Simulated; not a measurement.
# ZrHg3: stress in a strained cell

Aim: deform ZrHg3 (equal xx and yy strain of +2 %) and compute stress, forces and field gradients with LAPW, PAW and all-electron datasets made for the crystal.

Program: an electronic-structure code. Level of theory: DFT PBEsol, scalar-relativistic. These are calculated values, not measurements.

### 1 Starting point

It takes space group Pm-3m (No. 221, cubic). The conventional cell has a = 4.365 Å, b = 4.365 Å, c = 4.365 Å, α = 90.00°, β = 90.00°, γ = 90.00°. Zr (site symmetry m-3m) has 12 Hg at 3.09 Å as nearest neighbours. Around Hg (site symmetry 4/mmm) lie 4 Zr at 3.09 Å and 8 Hg at 3.09 Å.

As a file:

```
Zr Hg
1.0
     4.36520    0.00000    0.00000
     0.00000    4.36520    0.00000
     0.00000    0.00000    4.36520
Zr Hg
1 3
Direct
  0.00000 0.00000 0.00000
  0.00000 0.50000 0.50000
  0.50000 0.00000 0.50000
  0.50000 0.50000 0.00000
```

Atoms are numbered in the order of the input: Zr1, Hg2, Hg3, Hg4.

### 2 After the deformation

Space group Pm-3m before, P4/mmm after.

### 3 Full-potential LAPW

Input file input.yaml:

```yaml
crystal:
  lattice:
    - [4.452504, 0.0, 0.0]
    - [0.0, 4.452504, 0.0]
    - [0.0, 0.0, 4.3652]
  atoms:
    - { symbol: Zr, position: [0.0, 0.0, 0.0] }
    - { symbol: Hg, position: [0.0, 0.5, 0.5] }
    - { symbol: Hg, position: [0.5, 0.0, 0.5] }
    - { symbol: Hg, position: [0.5, 0.5, 0.0] }
kpoints:
  mp_grid: { grid: [8, 8, 8] }
  band_path:
    path:
      - [0.0, 0.0, 0.0]
      - [0.0, 0.5, 0.0]
      - [0.5, 0.5, 0.0]
      - [0.0, 0.0, 0.0]
      - [0.0, 0.0, 0.5]
      - [0.0, 0.5, 0.5]
      - [0.5, 0.5, 0.5]
      - [0.0, 0.0, 0.5]
      - [0.0, 0.5, 0.0]
    npoints: 5
scf:
  occupations: { method: fermi_dirac, width: 0.05 }
hamiltonian:
  xc: pbesol
  pseudopotentials: { kind: all_electron, lapw: { basis_error: 0.0005 } }
output:
  forces: true
  stress: true
  eigenvalues: true
```

The run is started by

```console
$ dft run input.yaml --threads 1 --pin off --max-ram 4096MiB --backend cpu --events-out ev --progress --plain --runs-dir out
```

Log, cut to the lines that bear on the results:

```text
LAPW: plane waves up to 7.652 Å⁻¹, error target 5.0e-4 eV per atom; small_component_spin mean_spin; Zr in spheres of 1.559 Å, 28 of its electrons in bands, Dirac shells []; Hg in spheres of 1.559 Å, 34 of its electrons in bands, Dirac shells []
[...]
Pseudopotentials: kind: all_electron
Pseudopotential: Zr, LAPW, valence charge 28, Koelling and Harmon's equation, gaussian nucleus
Pseudopotential: Hg, LAPW, valence charge 34, Koelling and Harmon's equation, gaussian nucleus
Functional definition: PBEsol
[...]
Crystal: 4 atoms, lattice volume = 86.539 Å³
Basis set: ecut = 223.06204310848403 eV, 667 PW (Γ), exchange–correlation at level 2
Bands: 78, of which v1, the nominal top of the filled ones, is band 65 counted from 1 (64 counted from 0)
Symmetry: 16 space group operations
Space group: P4/mmm (ITA 123), of the structure as read, at distance tolerance 4.4e-5 Å
k-points: 75 of 512
[...]
SCF iter   1: F=—  HF=-1698926.930964 eV  |F-HF|=—  |Δ(HF+E_count)|=         —  Δρ=2.30e-2  dr2=1.35e0  ethr=1.04e-3  ⟨swp⟩=2.1  Hψ=34979  notcnv=0
[...]
the basis was enlarged: its passes take 319.7 KiB over the memory plan, 1 of 1 planned eigensolver slots
[...]
SCF iter  12: F=-1698925.990463 eV  HF=-1698925.990463 eV  |F-HF|=4.70e-8  |Δ(HF+E_count)|=   2.50e-7  Δρ=7.30e-6  dr2=6.00e-8  ethr=2.55e-10  ⟨swp⟩=2.0  Hψ=17070  notcnv=0
[...]
NSCF: frozen V_eff on 41 k-points
SCF converged after 12 iterations
Free energy (F): -1698925.990463 eV
[...]
E sigma→0 (E₀):  -1698925.974286 eV
Entropy (-TS):   -0.032353 eV (-8.088 meV/atom)
Fermi energy:    19.207031 eV
[...]
--- Forces (eV/Å), atoms counted from 1 ---
  atom   1  Zr     0.00000000     0.00000000     0.00000000
  atom   2  Hg     0.00000000     0.00000000     0.00000000
  atom   3  Hg    -0.00000000    -0.00000000     0.00000000
  atom   4  Hg    -0.00000000    -0.00000000     0.00000000
[...]
--- Stress (GPa, compression-positive) ---
       -3.820087       0.000000       0.000000
        0.000000      -3.820087       0.000000
        0.000000       0.000000      -3.880278
  P = ⅓ Tr σ = -3.8402 GPa (-38.402 kbar)
--- Band table (eV; the first three rows and the last of 75) ---
[...]
```

Wall time 1.9 min (1 thread of Intel Xeon Platinum 8488C (Sapphire Rapids), shared host); peak memory 1 GiB.

Result: pressure -3.84 GPa; no gap.

### 4 PAW on the default files

Input file input.yaml:

```yaml
crystal:
  lattice:
    - [4.452504, 0.0, 0.0]
    - [0.0, 4.452504, 0.0]
    - [0.0, 0.0, 4.3652]
  atoms:
    - { symbol: Zr, position: [0.0, 0.0, 0.0] }
    - { symbol: Hg, position: [0.0, 0.5, 0.5] }
    - { symbol: Hg, position: [0.5, 0.0, 0.5] }
    - { symbol: Hg, position: [0.5, 0.5, 0.0] }
kpoints:
  mp_grid: { grid: [8, 8, 8] }
scf:
  occupations: { method: fermi_dirac, width: 0.05 }
hamiltonian:
  xc: pbesol
  pseudopotentials: { kind: paw }
output:
  forces: true
  stress: true
  eigenvalues: true
  efg: { contact_densities: true }
```

The run is started by

```console
$ dft run input.yaml --threads 1 --pin off --max-ram 4096MiB --backend cpu --events-out ev --progress --plain --runs-dir out
```

Log, cut to the lines that bear on the results:

```text
Zr, Hg: output.efg is read without spin–orbit coupling, which moves field gradients at and beside such atoms by some per cent and up to a factor of two; PAW files take it under magnetization.noncollinear and magnetization.spin_orbit
[...]
Pseudopotentials: kind: paw
Pseudopotential: Zr, paw, valence charge 12, recommended cutoff 420 eV (normal)
Pseudopotential: Hg, paw, valence charge 20, recommended cutoff 420 eV (normal)
Functional definition: PBEsol
[...]
Crystal: 4 atoms, lattice volume = 86.539 Å³
Basis set: ecut = 420 eV, 1719 PW (Γ), exchange–correlation on 60×60×60 points (8 copies of the dense FFT grid, shifted against one another)
Bands: 44, of which v1, the nominal top of the filled ones, is band 36 counted from 1 (35 counted from 0)
Symmetry: 16 space group operations
Space group: P4/mmm (ITA 123), of the structure as read, at distance tolerance 4.4e-5 Å
k-points: 75 of 512
[...]
--- Stress (GPa, compression-positive) ---
       -3.820632       0.000000       0.000000
        0.000000      -3.820632       0.000000
        0.000000       0.000000      -3.880232
  P = ⅓ Tr σ = -3.8405 GPa (-38.405 kbar)
--- PAW observables at the nuclei: V_zz in 10²¹ V/m², potentials from the cell's mean, atoms counted from 1 ---
  atom   1  Zr V_zz =    -0.385001   η = 0.0000   by run symmetry: allowed
            electrostatic potential = -5930.762645 V   contact ρ = 489700.021737 e/Å³
  atom   2  Hg V_zz =   +17.795591   η = 0.2096   by run symmetry: allowed
            electrostatic potential = -16796.950990 V   contact ρ = 14111757.232506 e/Å³
  atom   3  Hg V_zz =   +17.795591   η = 0.2096   by run symmetry: allowed
            electrostatic potential = -16796.950990 V   contact ρ = 14111757.232506 e/Å³
  atom   4  Hg V_zz =   +19.758782   η = 0.0000   by run symmetry: allowed
            electrostatic potential = -16796.948618 V   contact ρ = 14111751.323668 e/Å³
--- Band table (eV; the first three rows and the last of 75) ---
[...]
```

Wall time 10 s (1 thread of Intel Xeon Platinum 8488C (Sapphire Rapids), shared host); peak memory 0.6 GiB.

In short: pressure -3.84 GPa; no gap; Vzz Zr1 -0.39 (η = 0.00), Hg2 17.80 (η = 0.21), Hg4 19.76 (η = 0.00) (10²¹ V/m²).

### 5 All-electron PAW on datasets made for the crystal

Edit input.yaml of step 4 so:

```diff
@@ -16,3 +16,3 @@
   xc: pbesol
-  pseudopotentials: { kind: paw }
+  pseudopotentials: { kind: all_electron, datasets: crystal }
 output:
```

The run is started by

```console
$ dft run input.yaml --threads 1 --pin off --max-ram 4096MiB --backend cpu --events-out ev --progress --plain --runs-dir out
```

Log, cut to the lines that bear on the results:

```text
[...]
Zr, Hg: output.efg is read without spin–orbit coupling, which moves field gradients at and beside such atoms by some per cent and up to a factor of two; PAW files take it under magnetization.noncollinear and magnetization.spin_orbit
[...]
Pseudopotentials: kind: all_electron
Pseudopotential: Zr, paw, valence charge 12, recommended cutoff 260 eV (normal), Koelling and Harmon's equation, gaussian nucleus
Pseudopotential: Hg, paw, valence charge 20, recommended cutoff 260 eV (normal), Koelling and Harmon's equation, gaussian nucleus
Functional definition: PBEsol
[...]
Crystal: 4 atoms, lattice volume = 86.539 Å³
Basis set: ecut = 260 eV, 807 PW (Γ), exchange–correlation on 48×48×48 points (8 copies of the dense FFT grid, shifted against one another)
Bands: 44, of which v1, the nominal top of the filled ones, is band 36 counted from 1 (35 counted from 0)
[...]
--- Stress (GPa, compression-positive) ---
       -3.820157       0.000000       0.000000
        0.000000      -3.820157       0.000000
        0.000000       0.000000      -3.880188
  P = ⅓ Tr σ = -3.8402 GPa (-38.402 kbar)
--- PAW observables at the nuclei: V_zz in 10²¹ V/m², potentials from the cell's mean, atoms counted from 1 ---
  atom   1  Zr V_zz =    -0.396551   η = 0.0000   by run symmetry: allowed
            electrostatic potential = -5928.936986 V   contact ρ = 489762.319700 e/Å³
  atom   2  Hg V_zz =   +17.758862   η = 0.2097   by run symmetry: allowed
            electrostatic potential = -16793.862303 V   contact ρ = 14102783.627732 e/Å³
  atom   3  Hg V_zz =   +17.758862   η = 0.2097   by run symmetry: allowed
            electrostatic potential = -16793.862304 V   contact ρ = 14102783.627752 e/Å³
  atom   4  Hg V_zz =   +19.717539   η = 0.0000   by run symmetry: allowed
            electrostatic potential = -16793.858892 V   contact ρ = 14102777.722113 e/Å³
--- Band table (eV; the first three rows and the last of 75) ---
[...]
```

It took 33 s on 1 thread of Intel Xeon Platinum 8488C (Sapphire Rapids), shared host; peak memory 0.92 GiB.

Read from it: pressure -3.84 GPa; no gap; Vzz Zr1 -0.40 (η = 0.00), Hg2 17.76 (η = 0.21), Hg4 19.72 (η = 0.00) (10²¹ V/m²).

### 6 Side by side

Stress (GPa, compression positive):

```tsv
method	xx	yy	zz	yz	xz	xy
LAPW	-3.82	-3.82	-3.88	0.00	0.00	0.00
PAW	-3.82	-3.82	-3.88	0.00	0.00	0.00
crystal datasets	-3.82	-3.82	-3.88	0.00	0.00	0.00
```

```
          method  pressure (GPa)  Vzz Zr1 (10²¹ V/m²)  Vzz Hg2 (10²¹ V/m²)  Vzz Hg4 (10²¹ V/m²)  SCF cycles, all passes
            LAPW           -3.84                    –                    –                    –                      12
             PAW           -3.84                -0.39                17.80                19.76                       7
crystal datasets           -3.84                -0.40                17.76                19.72                      11
```

### 7 What came out

| quantity | value |
| --- | --- |
| pressure | LAPW -3.84, PAW -3.84, crystal datasets -3.84 GPa |
| largest shear or deviatoric stress (LAPW) | 0.04 GPa |

**Reading.** The largest part of the stress beyond the pressure is 0.04 GPa in size, in the zz component; the atoms are carried along and not relaxed. No run of the undeformed cell stands beside it, so the pressure holds what the given cell had before the change. PAW: stress within 0.01 GPa of LAPW. Crystal datasets: stress within 0.01 GPa of LAPW. Spin-orbit coupling is left out, though the cell holds Hg; in elements this heavy it can shift bands and gaps by tenths of an eV.
